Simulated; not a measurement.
# GeH₃F (singlet): inputs that go wrong at distance Ge1–F2 = 3.896 Å

2 inputs are run for GeH₃F (singlet) as typed; the log has to tell whether the result can be used and what must change.

Program: an electronic-structure code, Gaussian basis. Level of theory: the settings change from run to run. These are calculated values, not measurements.

### 1 The system

The geometry derives from a PBE0/def2-TZVP stationary point (not a proven minimum). One bond is set to the value named and the two fragments are kept rigid. No spin-orbit coupling is included. The filled d shell of Ge counts as core when cores are frozen.

5 atoms, charge 0, spin multiplicity 1.

Atoms are counted from 1 here; the program's logs count them from 0.

Bond lengths: Ge1–H3 1.533 Å, Ge1–H4 1.533 Å, Ge1–H5 1.533 Å. Angles: H3–Ge1–H4 112.5°, H3–Ge1–H5 112.5°, H4–Ge1–H5 112.5°.

### 2 Try 1

in.yaml

```yaml
crystal:
  periodic: [false, false, false]
  atoms:
    - {symbol: Ge, position_ang: [-0.768186, -0.005495, 0.003531]}
    - {symbol: F, position_ang: [3.127673, 0.022373, -0.014377]}
    - {symbol: H, position_ang: [-1.207611, 1.463370, 0.006471]}
    - {symbol: H, position_ang: [-1.185959, -0.745326, 1.279769]}
    - {symbol: H, position_ang: [-1.197690, -0.743733, -1.269732]}
basis:
  gaussian: {orbitals: STO-3G, fitting: {mean_field: def2-universal-jkfit}}
correlation: {method: fic_mrcisd_q, electrons: all, active_space: {window: {electrons: 2, orbitals: 2}, states: [{multiplicity: 1, irrep: Sigma, weights: [1]}]}}
accuracy: high
```

Started as:

```console
dft run in.yaml --threads 1 --pin off --events-out ev --progress --plain --max-ram 2393MiB
```

The program printed:

```text
Functional definition: HF
  name "HF"
  cite "Fock, Z. Phys. 61, 126 (1930) doi:10.1007/BF01340294"
  parent pbe
  exchange = exact_x
  correlation = 0
the irreps are read with x along [0.000, 1.000, 0.001], y along [1.000, 0.000, -0.005] and z along [-0.005, 0.001, -1.000] of the geometry given
397 factors; integrals over basis functions are off by at most 1.6e-2 eV
mean field evaluation 1: about -58530.8882 eV, gradient 8.0e0 eV
mean field evaluation 2: about -58524.0833 eV, gradient 1.4e1 eV
mean field evaluation 4: about -58530.4603 eV, gradient 1.3e1 eV
mean field evaluation 8: about -58536.1745 eV, gradient 2.0e-4 eV
mean field evaluation 16: about -58535.5822 eV, gradient 3.3e0 eV
mean field evaluation 32: about -58536.1297 eV, gradient 2.7e-1 eV
mean field evaluation 64: about -58536.1745 eV, gradient 6.3e-9 eV
mean field -58536.17446715 eV, -2151.1647344237 hartree, gradient 6.3e-9 eV, S^2 0.000000; 6 other end points of the search recorded, 0 dependent functions left out; unrestricted orbitals would lower it
reference -58536.17446715 eV, -2151.1647344237 hartree; 22, 22 occupied and 4, 4 virtual orbitals, 397 factors
Error: the irrep Sigma is not accepted for these orbitals, which take A', A'', or 1 to 2
```

Run time: 0.3 s. Hardware: 1 thread of Intel Xeon 6975P-C, shared host.

Diagnosis: The run stopped with an error. The symmetry label isn't in the molecule's group. Cure: name an irrep that the log lists.

### 3 Try 2

in.yaml

```yaml
crystal:
  periodic: [false, false, false]
  atoms:
    - {symbol: Ge, position_ang: [-0.768186, -0.005495, 0.003531]}
    - {symbol: F, position_ang: [3.127673, 0.022373, -0.014377]}
    - {symbol: H, position_ang: [-1.207611, 1.463370, 0.006471]}
    - {symbol: H, position_ang: [-1.185959, -0.745326, 1.279769]}
    - {symbol: H, position_ang: [-1.197690, -0.743733, -1.269732]}
basis:
  gaussian: {orbitals: cc-pVDZ, fitting: {mean_field: def2-universal-jkfit}}
hamiltonian: {xc: pbe0}
correlation: {active_space: {window: {electrons: 2, orbitals: 2}}}
accuracy: high
scf: {lower_state_search: off}
```

Same command.

The program printed:

```text
Error: invalid value for `correlation.active_space`: it starts from restricted Hartree–Fock orbitals; set hamiltonian.xc: hf without magnetization.spin_polarized
```

It took 0.03 s on 1 thread of Intel Xeon 6975P-C, shared host.

What is wrong: The run was refused. An active space is asked on a functional's orbitals. Cure: start from Hartree-Fock.

### 4 Summary

| try | level | ended | cause | time |
| --- | --- | --- | --- | --- |
| 1 | MRCISD+Q(2,2)/STO-3G | stopped by an error | the symmetry label isn't in the molecule's group | 0.3 s |
| 2 | CASSCF(2,2)/cc-pVDZ | refused | an active space is asked on a functional's orbitals | 0.03 s |

1 stopped by an error, 1 refused.
